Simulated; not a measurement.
# GaH4+ (singlet): correlated methods under varied settings at a displaced geometry (v2)

Aim: run GaH4+ (singlet) at one geometry under a spread of methods and options, and see what each costs and gives.

The runs use an electronic-structure code, Gaussian basis; the settings change from run to run.

14 further runs of the same task are left out: 3 for a known fault of the program, 5 that didn't finish, 6 set aside as unsound or not needed.

## 1. The system

The geometry is a PBE0/def2-TZVP stationary point (not a proven minimum) with its atoms shifted at random (size 0.100 Å). No spin-orbit coupling is included. The filled d shell of Ga may be among the frozen orbitals whatever the setting's name suggests; the logs give the count.

5 atoms, charge 1, spin multiplicity 1.

Atoms are counted from 1 here; the program's logs count them from 0.

Bond lengths: Ga1–H2 1.543 Å, Ga1–H4 1.605 Å, H3–H5 0.844 Å. Angles: H2–Ga1–H4 168.8°.

As a file:

| atom | x (Å) | y (Å) | z (Å) |
| --- | --- | --- | --- |
| Ga1 | 0.00501 | 0.00264 | -0.05458 |
| H2 | -0.15987 | 1.53169 | -0.18571 |
| H3 | -0.08324 | 0.36112 | 2.11091 |
| H4 | -0.00014 | -1.59735 | -0.17568 |
| H5 | -0.10320 | -0.47833 | 2.02624 |

## 2. CASSCF(6,4)/6-31G*

The input, in.yaml:

```yaml
crystal:
  periodic: [false, false, false]
  atoms:
    - {symbol: Ga, position_ang: [0.005008, 0.002644, -0.054584]}
    - {symbol: H, position_ang: [-0.159866, 1.531690, -0.185711]}
    - {symbol: H, position_ang: [-0.083245, 0.361116, 2.110914]}
    - {symbol: H, position_ang: [-0.000137, -1.597349, -0.175677]}
    - {symbol: H, position_ang: [-0.103196, -0.478331, 2.026245]}
basis:
  gaussian: {orbitals: "6-31G*"}
total_charge: 1
correlation: {active_space: {window: {electrons: 6, orbitals: 4}, states: [{multiplicity: 1, weights: [1, 1, 0.5]}, {multiplicity: 3, weights: [1]}], root: 1}}
```

The run is started by

```
$ dft run in.yaml --threads 1 --pin off --events-out ev --progress --plain --max-ram 2393MiB
```

The program printed:

```text
Functional definition: HF
  name "HF"
  cite "Fock, Z. Phys. 61, 126 (1930) doi:10.1007/BF01340294"
  parent pbe
  exchange = exact_x
  correlation = 0
746 factors; integrals over basis functions are off by at most 2.4e-7 eV
mean field evaluation 1: about -52380.2322 eV, gradient 7.9e0 eV
mean field evaluation 2: about -52380.2491 eV, gradient 7.9e0 eV
mean field evaluation 4: about -52380.6183 eV, gradient 2.1e-1 eV
mean field evaluation 8: about -52380.6188 eV, gradient 2.8e-4 eV
mean field -52380.61879226 eV, -1924.9522357570 hartree, gradient 3.1e-6 eV, S^2 0.000000; 0 other end points of the search recorded, 0 dependent functions left out
reference -52380.61879226 eV, -1924.9522357570 hartree; 17, 17 occupied and 26, 26 virtual orbitals, 746 factors
state -52380.58617775 eV, -1924.9510371959 hartree
state -52373.65601018 eV, -1924.6963582352 hartree
state -52370.73549897 eV, -1924.5890314277 hartree
state -52374.38736799 eV, -1924.7232351388 hartree
Total energy: -52373.65601018 eV, -1924.6963582352 hartree
```

It took 1.8 s on 1 thread of Arm Neoverse V2, shared host.

From the report: 16 determinants; active occupations (of the averaged states) 2.00, 1.86, 1.43, 0.72.

## 3. CISDTQ/STO-3G

in.yaml, as its differences from that of step 2:

```diff
@@ -9,4 +9,5 @@
 basis:
-  gaussian: {orbitals: "6-31G*"}
+  gaussian: {orbitals: STO-3G, fitting: {mean_field: def2-universal-jkfit}}
 total_charge: 1
-correlation: {active_space: {window: {electrons: 6, orbitals: 4}, states: [{multiplicity: 1, weights: [1, 1, 0.5]}, {multiplicity: 3, weights: [1]}], root: 1}}
+correlation: {active_space: {ras: {orbitals: [3, 0, 5], electrons: 6, max_holes: 4, max_particles: 4}, fixed_orbitals: true}}
+scf: {lower_state_search: off}
```

Same command.

The program printed:

```text
Functional definition: HF
  name "HF"
  cite "Fock, Z. Phys. 61, 126 (1930) doi:10.1007/BF01340294"
  parent pbe
  exchange = exact_x
  correlation = 0
these checks for a lower state are left out or cut short: stability, starts, cluster_reference, orbital_swaps, neighbouring_geometries, increment
338 factors; integrals over basis functions are off by at most 1.6e-2 eV
mean field evaluation 1: about -51779.8239 eV, gradient 9.1e0 eV
mean field evaluation 2: about -51780.2655 eV, gradient 2.7e0 eV
mean field evaluation 4: about -51780.3221 eV, gradient 3.1e-1 eV
mean field evaluation 8: about -51780.3268 eV, gradient 1.4e-6 eV
mean field -51780.32684944 eV, -1902.8919137509 hartree, gradient 1.4e-6 eV, S^2 0.000000; 0 other end points of the search recorded, 0 dependent functions left out
reference -51780.32684944 eV, -1902.8919137509 hartree; 17, 17 occupied and 5, 5 virtual orbitals, 338 factors
state -51780.99478727 eV, -1902.9164600131 hartree
Total energy: -51780.99478727 eV, -1902.9164600131 hartree
Checks for a lower state left out: stability, starts, cluster_reference, orbital_swaps, neighbouring_geometries, increment
```

It took 0.21 s on 1 thread of Arm Neoverse V2, shared host.

From the report: 2,436 determinants.

## 4. BCCD on RHF/aug-cc-pVDZ

in.yaml, as its differences from that of step 3:

```diff
@@ -9,5 +9,7 @@
 basis:
-  gaussian: {orbitals: STO-3G, fitting: {mean_field: def2-universal-jkfit}}
+  gaussian: {orbitals: aug-cc-pVDZ}
 total_charge: 1
-correlation: {active_space: {ras: {orbitals: [3, 0, 5], electrons: 6, max_holes: 4, max_particles: 4}, fixed_orbitals: true}}
+magnetization: {spin_polarized: false}
+correlation: {method: bccd, electrons: outside_noble_gas, diis_vectors: 12}
 scf: {lower_state_search: off}
+output: {forces: true}
```

Launched as before.

The program printed (excerpt; [...] marks lines left out):

```text
Functional definition: HF
  name "HF"
  cite "Fock, Z. Phys. 61, 126 (1930) doi:10.1007/BF01340294"
  parent pbe
[...]
744 factors; integrals over basis functions are off by at most 6.0e-4 eV
[...]
mean field -52387.75652578 eV, -1925.2145426258 hartree, gradient 1.1e-6 eV, S^2 0.000000; 0 other end points of the search recorded, 0 dependent functions left out
14 core orbitals not correlated: weight in the atoms' cores, before any rotation towards them, 0.998 or more for the frozen orbitals, at most 0.001 for the correlated occupied ones
reference -52387.75652578 eV, -1925.2145426258 hartree; 3, 3 occupied and 55, 55 virtual orbitals, 744 factors
second order -2.24185423 eV of doubles, -0.00000000 eV of singles
cycle   1  -2.74075947 eV  change   -5.0e-1 eV  update   5.4e-2
[...]
cycle   9  -2.95259740 eV  change    4.7e-6 eV  update   2.5e-6
[...]
Total energy: -52390.70912318 eV, -1925.3230485788 hartree
Atom 0 at     0.005008     0.002644    -0.054584 Å, force    -0.257372    -0.900042    -0.143909 eV/Å
Atom 1 at    -0.159866     1.531690    -0.185711 Å, force     0.126844     0.040084    -0.074844 eV/Å
Atom 2 at    -0.083245     0.361116     2.110914 Å, force    -0.049339    -1.787544    -0.104375 eV/Å
Atom 3 at    -0.000137    -1.597349    -0.175677 Å, force     0.122626     0.852458    -0.056342 eV/Å
Atom 4 at    -0.103196    -0.478331     2.026245 Å, force     0.057240     1.795044     0.379470 eV/Å
Dipole moment:     0.025558     0.006327     0.234773 e Å
Checks for a lower state left out: starts, cluster_reference, orbital_swaps, neighbouring_geometries, increment
```

Run time: 3.2 s. Hardware: 1 thread of Arm Neoverse V2, shared host.

From the report: correlation -2.9526 eV; largest double amplitude 0.06.

## 5. CCSD(T)/def2-SVP

in.yaml, as its differences from that of step 4:

```diff
@@ -9,7 +9,7 @@
 basis:
-  gaussian: {orbitals: aug-cc-pVDZ}
+  gaussian: {orbitals: def2-SVP}
 total_charge: 1
 magnetization: {spin_polarized: false}
-correlation: {method: bccd, electrons: outside_noble_gas, diis_vectors: 12}
-scf: {lower_state_search: off}
+hamiltonian: {xc: {name: B3LYP}}
+correlation: {method: ccsd_t, electrons: outside_noble_gas}
 output: {forces: true}
```

The command is unchanged.

The program printed (excerpt; [...] marks lines left out):

```text
Functional definition: B3LYP
  name "B3LYP"
  cite "Stephens, Devlin, Chabalowski & Frisch, J. Phys. Chem. 98, 11623 (1994) doi:10.1021/j100096a001"
  cite "Becke, Phys. Rev. A 38, 3098 (1988) doi:10.1103/PhysRevA.38.3098"
  cite "Lee, Yang & Parr, Phys. Rev. B 37, 785 (1988) doi:10.1103/PhysRevB.37.785"
  cite "Vosko, Wilk & Nusair, Can. J. Phys. 58, 1200 (1980) doi:10.1139/p80-159"
[...]
527 factors; integrals over basis functions are off by at most 1.5e-3 eV
[...]
mean field -52428.51370804 eV, -1926.7123414475 hartree, gradient 1.2e-6 eV, S^2 0.000000; 0 other end points of the search recorded, 0 dependent functions left out
14 core orbitals not correlated: weight in the atoms' cores, before any rotation towards them, 0.997 or more for the frozen orbitals, at most 0.001 for the correlated occupied ones
reference -52381.40921717 eV, -1924.9812833366 hartree; 3, 3 occupied and 35, 35 virtual orbitals, 527 factors
second order -2.27585823 eV of doubles, -0.16982860 eV of singles
cycle   1  -2.89591996 eV  change   -4.5e-1 eV  update   4.9e-2
[...]
cycle   8  -3.08135555 eV  change   -2.3e-6 eV  update   7.1e-6
perturbative correction -0.03079662 eV, -0.0011317550 hartree
[...]
Total energy: -52384.52136934 eV, -1925.0956528193 hartree
Atom 0 at     0.005008     0.002644    -0.054584 Å, force    -0.259547    -0.925272    -0.058185 eV/Å
Atom 1 at    -0.159866     1.531690    -0.185711 Å, force     0.128143    -0.015456    -0.070871 eV/Å
Atom 2 at    -0.083245     0.361116     2.110914 Å, force    -0.048696    -1.934613    -0.165728 eV/Å
Atom 3 at    -0.000137    -1.597349    -0.175677 Å, force     0.119682     0.929273    -0.052805 eV/Å
Atom 4 at    -0.103196    -0.478331     2.026245 Å, force     0.060417     1.946068     0.347590 eV/Å
Dipole moment:     0.028231     0.008481     0.229340 e Å
```

It took 2.3 s on 1 thread of Arm Neoverse V2, shared host.

From the report: correlation -3.1122 eV; T1 0.026; largest double amplitude 0.08. The orbitals are Kohn-Sham ones, so correlation energy and T1 don't compare with those on Hartree-Fock orbitals.

## 6. MRCISD+Q(relaxed)(2,3)/6-31G*

in.yaml, as its differences from that of step 5:

```diff
@@ -9,7 +9,4 @@
 basis:
-  gaussian: {orbitals: def2-SVP}
+  gaussian: {orbitals: "6-31G*"}
 total_charge: 1
-magnetization: {spin_polarized: false}
-hamiltonian: {xc: {name: B3LYP}}
-correlation: {method: ccsd_t, electrons: outside_noble_gas}
-output: {forces: true}
+correlation: {method: fic_mrcisd_q_relaxed, electrons: outside_noble_gas, active_space: {window: {electrons: 2, orbitals: 3}, states: [{multiplicity: 1, weights: [1, 0.5, 0.5]}, {multiplicity: 3, weights: [1]}], root: 2}}
```

The command is unchanged.

The program printed (excerpt; [...] marks lines left out):

```text
Functional definition: HF
  name "HF"
  cite "Fock, Z. Phys. 61, 126 (1930) doi:10.1007/BF01340294"
  parent pbe
[...]
746 factors; integrals over basis functions are off by at most 2.4e-7 eV
[...]
mean field -52380.61879226 eV, -1924.9522357570 hartree, gradient 3.1e-6 eV, S^2 0.000000; 0 other end points of the search recorded, 0 dependent functions left out
reference -52380.61879226 eV, -1924.9522357570 hartree; 17, 17 occupied and 26, 26 virtual orbitals, 746 factors
state -52380.41239591 eV, -1924.9446508310 hartree
state -52373.61917943 eV, -1924.6950047298 hartree
state -52372.13748642 eV, -1924.6405535162 hartree
contracted CI cycle   1: correlation 0.00000000 eV, 0.0000000000 hartree, residual 1.03e1 eV
contracted CI cycle   2: correlation -2.27475747 eV, -0.0835957950 hartree, residual 1.95e0 eV
[...]
contracted CI cycle   5: correlation -2.43465698 eV, -0.0894719936 hartree, residual 2.60e-1 eV
contracted CI cycle   6: correlation -2.43723205 eV, -0.0895666260 hartree, residual 1.38e-1 eV
contracted CI cycle   7: correlation -2.43789013 eV, -0.0895908096 hartree, residual 5.50e-2 eV
contracted CI cycle   8: correlation -2.43798152 eV, -0.0895941685 hartree, residual 1.79e-2 eV
contracted CI cycle   9: correlation -2.43799277 eV, -0.0895945817 hartree, residual 7.22e-3 eV
contracted CI cycle  10: correlation -2.43799497 eV, -0.0895946625 hartree, residual 3.74e-3 eV
contracted CI cycle  11: correlation -2.43799557 eV, -0.0895946847 hartree, residual 2.32e-3 eV
contracted CI cycle  12: correlation -2.43799577 eV, -0.0895946920 hartree, residual 1.29e-3 eV
contracted CI cycle  13: correlation -2.43799583 eV, -0.0895946943 hartree, residual 6.87e-4 eV
state -52374.47236676 eV, -1924.7263587862 hartree; corrected -52377.17390098 eV, -1924.8256383373 hartree
Total energy: -52375.43143818 eV, -1924.7616040106 hartree
```

It took 2 s on 1 thread of Arm Neoverse V2, shared host.

From the report: 9 determinants; active occupations (of the averaged states) 1.33, 0.50, 0.17.

## 7. BCCD/def2-SVP

The input, in.yaml:

```yaml
crystal:
  periodic: [false, false, false]
  atoms:
    - {symbol: Ga, position_ang: [0.005008, 0.002644, -0.054584]}
    - {symbol: H, position_ang: [-0.159866, 1.531690, -0.185711]}
    - {symbol: H, position_ang: [-0.083245, 0.361116, 2.110914]}
    - {symbol: H, position_ang: [-0.000137, -1.597349, -0.175677]}
    - {symbol: H, position_ang: [-0.103196, -0.478331, 2.026245]}
basis:
  gaussian: {orbitals: def2-SVP}
total_charge: 1
magnetization: {spin_polarized: false}
hamiltonian: {xc: {name: r2SCAN}}
correlation: {method: bccd, electrons: outside_noble_gas}
```

Launched as before.

The program printed (excerpt; [...] marks lines left out):

```text
Functional definition: r2SCAN
  name "r2SCAN"
  cite "Furness, Kaplan, Ning, Perdew & Sun, J. Phys. Chem. Lett. 11, 8208 (2020) doi:10.1021/acs.jpclett.0c02405"
  cite "Furness, Kaplan, Ning, Perdew & Sun, J. Phys. Chem. Lett. 11, 9248 (2020) doi:10.1021/acs.jpclett.0c03077"
  parent r2scan
[...]
527 factors; integrals over basis functions are off by at most 1.5e-3 eV
[...]
mean field -52426.60518667 eV, -1926.6422045808 hartree, gradient 3.8e-6 eV, S^2 0.000000; 0 other end points of the search recorded, 0 dependent functions left out
14 core orbitals not correlated: weight in the atoms' cores, before any rotation towards them, 0.996 or more for the frozen orbitals, at most 0.001 for the correlated occupied ones
reference -52381.34425882 eV, -1924.9788961614 hartree; 3, 3 occupied and 35, 35 virtual orbitals, 527 factors
second order -2.27188312 eV of doubles, -0.18221571 eV of singles
cycle   1  -2.91118379 eV  change   -4.6e-1 eV  update   4.9e-2
[...]
cycle   9  -3.09294051 eV  change    2.0e-6 eV  update   2.1e-6
Total energy: -52384.43719933 eV, -1925.0925596287 hartree
```

Run time: 2 s. Hardware: 1 thread of Arm Neoverse V2, shared host.

From the report: correlation -3.0929 eV; largest double amplitude 0.08.

## 8. CCSDT/6-31G

in.yaml, as its differences from that of step 7:

```diff
@@ -9,6 +9,8 @@
 basis:
-  gaussian: {orbitals: def2-SVP}
+  gaussian: {orbitals: 6-31G}
 total_charge: 1
 magnetization: {spin_polarized: false}
-hamiltonian: {xc: {name: r2SCAN}}
-correlation: {method: bccd, electrons: outside_noble_gas}
+hamiltonian: {xc: {name: PBE0}}
+correlation: {method: ccsdt, electrons: outside_noble_gas}
+accuracy: high
+output: {forces: true}
```

The command is unchanged.

The program printed (excerpt; [...] marks lines left out):

```text
Functional definition: PBE0
  name "PBE0"
  cite "Adamo & Barone, J. Chem. Phys. 110, 6158 (1999) doi:10.1063/1.478522"
  cite "Perdew, Burke & Ernzerhof, Phys. Rev. Lett. 77, 3865 (1996) doi:10.1103/PhysRevLett.77.3865"
  parent pbe
[...]
657 factors; integrals over basis functions are off by at most 4.4e-9 eV
[...]
mean field -52416.99181341 eV, -1926.2889196297 hartree, gradient 2.0e-8 eV, S^2 0.000000; 0 other end points of the search recorded, 0 dependent functions left out
14 core orbitals not correlated: weight in the atoms' cores, before any rotation towards them, 0.990 or more for the frozen orbitals, at most 0.003 for the correlated occupied ones
reference -52378.98074833 eV, -1924.8920387529 hartree; 3, 3 occupied and 20, 20 virtual orbitals, 657 factors
second order -1.45633235 eV of doubles, -0.13637843 eV of singles
cycle   1  -1.95712782 eV  change   -3.7e-1 eV  update   5.2e-2
[...]
cycle  20  -2.17148378 eV  change  -4.1e-10 eV  update  2.2e-10
[...]
Total energy: -52381.15223211 eV, -1924.9718393098 hartree
Atom 0 at     0.005008     0.002644    -0.054584 Å, force    -0.193954    -0.851272    -0.494071 eV/Å
Atom 1 at    -0.159866     1.531690    -0.185711 Å, force     0.093019     0.243874    -0.057420 eV/Å
Atom 2 at    -0.083245     0.361116     2.110914 Å, force    -0.066869    -2.195709     0.027696 eV/Å
Atom 3 at    -0.000137    -1.597349    -0.175677 Å, force     0.111975     0.601463    -0.045960 eV/Å
Atom 4 at    -0.103196    -0.478331     2.026245 Å, force     0.055829     2.201644     0.569754 eV/Å
Dipole moment:     0.019551     0.012658     0.173618 e Å
```

It took 6 s on 1 thread of Arm Neoverse V2, shared host.

From the report: correlation -2.1715 eV; T1 0.021; largest double amplitude 0.10. The orbitals are Kohn-Sham ones, so correlation energy and T1 don't compare with those on Hartree-Fock orbitals.

## 9. CCSD on UHF/cc-pVDZ

in.yaml, as its differences from that of step 8:

```diff
@@ -9,8 +9,7 @@
 basis:
-  gaussian: {orbitals: 6-31G}
+  gaussian: {orbitals: cc-pVDZ}
 total_charge: 1
-magnetization: {spin_polarized: false}
-hamiltonian: {xc: {name: PBE0}}
-correlation: {method: ccsdt, electrons: outside_noble_gas}
+magnetization: {spin_polarized: true, initial_magnetization: 0}
+correlation: {method: ccsd, electrons: all}
 accuracy: high
-output: {forces: true}
+scf: {lower_state_search: off}
```

The command is unchanged.

The program printed (excerpt; [...] marks lines left out):

```text
Functional definition: HF
  name "HF"
  cite "Fock, Z. Phys. 61, 126 (1930) doi:10.1007/BF01340294"
  parent pbe
[...]
1021 factors; integrals over basis functions are off by at most 4.4e-9 eV
[...]
mean field -52387.71724575 eV, -1925.2130991112 hartree, gradient 9.3e-8 eV, S^2 0.000000; 0 other end points of the search recorded, 0 dependent functions left out
reference -52387.71724575 eV, -1925.2130991112 hartree; 17, 17 occupied and 30, 30 virtual orbitals, 1021 factors
second order -2.88693932 eV of doubles, -0.00000000 eV of singles
cycle   1  -3.33459510 eV  change   -4.5e-1 eV  update   6.0e-2
[...]
cycle  20  -3.58645187 eV  change   -1.6e-9 eV  update   1.5e-9
Total energy: -52391.30369762 eV, -1925.3448987864 hartree
Checks for a lower state left out: stability, starts, cluster_reference, orbital_swaps, neighbouring_geometries, increment
```

It took 10 s on 1 thread of Arm Neoverse V2, shared host; peak memory 0.27 GiB.

From the report: ⟨S²⟩ of the determinant 0.000 (pure singlet: 0.00); correlation -3.5865 eV; T1 0.006; largest double amplitude 0.08.

## 10. BCCD on UHF/def2-SVP

in.yaml, as its differences from that of step 9:

```diff
@@ -9,7 +9,6 @@
 basis:
-  gaussian: {orbitals: cc-pVDZ}
+  gaussian: {orbitals: def2-SVP, point_charges: [{charge: 0.50, position_ang: [3.696, -0.702, -0.518]}]}
 total_charge: 1
 magnetization: {spin_polarized: true, initial_magnetization: 0}
-correlation: {method: ccsd, electrons: all}
+correlation: {method: bccd, electrons: valence}
 accuracy: high
-scf: {lower_state_search: off}
```

The command is unchanged.

The program printed (excerpt; [...] marks lines left out):

```text
Functional definition: HF
  name "HF"
  cite "Fock, Z. Phys. 61, 126 (1930) doi:10.1007/BF01340294"
  parent pbe
[...]
1038 factors; integrals over basis functions are off by at most 4.6e-9 eV
[...]
mean field -52379.96396312 eV, -1924.9281712298 hartree, gradient 7.3e-9 eV, S^2 0.000000; 0 other end points of the search recorded, 0 dependent functions left out
9 core orbitals not correlated: weight in the atoms' cores, before any rotation towards them, 1.000 or more for the frozen orbitals, at most 0.000 for the correlated occupied ones
reference -52379.96396312 eV, -1924.9281712298 hartree; 8, 8 occupied and 35, 35 virtual orbitals, 1038 factors
second order -6.16757444 eV of doubles, -0.00000000 eV of singles
cycle   1  -6.04844445 eV  change    1.2e-1 eV  update   7.7e-2
[...]
cycle  19  -6.44717451 eV  change   -1.8e-9 eV  update   1.7e-9
Total energy: -52386.41113762 eV, -1925.1651005228 hartree
```

It took 4.5 s on 1 thread of Arm Neoverse V2, shared host; peak memory 0.26 GiB.

From the report: ⟨S²⟩ of the determinant 0.000 (pure singlet: 0.00); correlation -6.4472 eV; largest double amplitude 0.07.

## 11. The runs in one table

| level | correlated | functions | energy (eV) | time |
| --- | --- | --- | --- | --- |
| CASSCF(6,4)/6-31G* (excited root 1 of an average) |  | 43 | -52373.6560 | 1.8 s |
| CISDTQ/STO-3G | outside noble gas | 22 | -51780.9948 | 0.21 s |
| BCCD on RHF/aug-cc-pVDZ | outside noble gas | 72 | -52390.7091 | 3.2 s |
| CCSD(T)/def2-SVP (on B3LYP orbitals) | outside noble gas | 52 | -52384.5214 | 2.3 s |
| MRCISD+Q(relaxed)(2,3)/6-31G* (excited root 2 of an average) | outside noble gas | 43 | -52375.4314 | 2 s |
| BCCD/def2-SVP (on r2SCAN orbitals) | outside noble gas | 52 | -52384.4372 | 2 s |
| CCSDT/6-31G (on PBE0 orbitals) | outside noble gas | 37 | -52381.1522 | 6 s |
| CCSD on UHF/cc-pVDZ | all | 47 | -52391.3037 | 10 s |
| BCCD on UHF/def2-SVP (beside a point charge) | valence | 52 | -52386.4111 | 4.5 s |

## 12. Outcome

| quantity | value |
| --- | --- |
| runs | 9 |
| quickest | CISDTQ/STO-3G, 0.21 s |
| slowest | CCSD on UHF/cc-pVDZ, 10 s |

**Reading.** Total energies in different bases, with other cores or another treatment of relativity can't be set against each other. CCSD on UHF/cc-pVDZ took 48 times as long as CISDTQ/STO-3G; the jobs differ in more than the method.
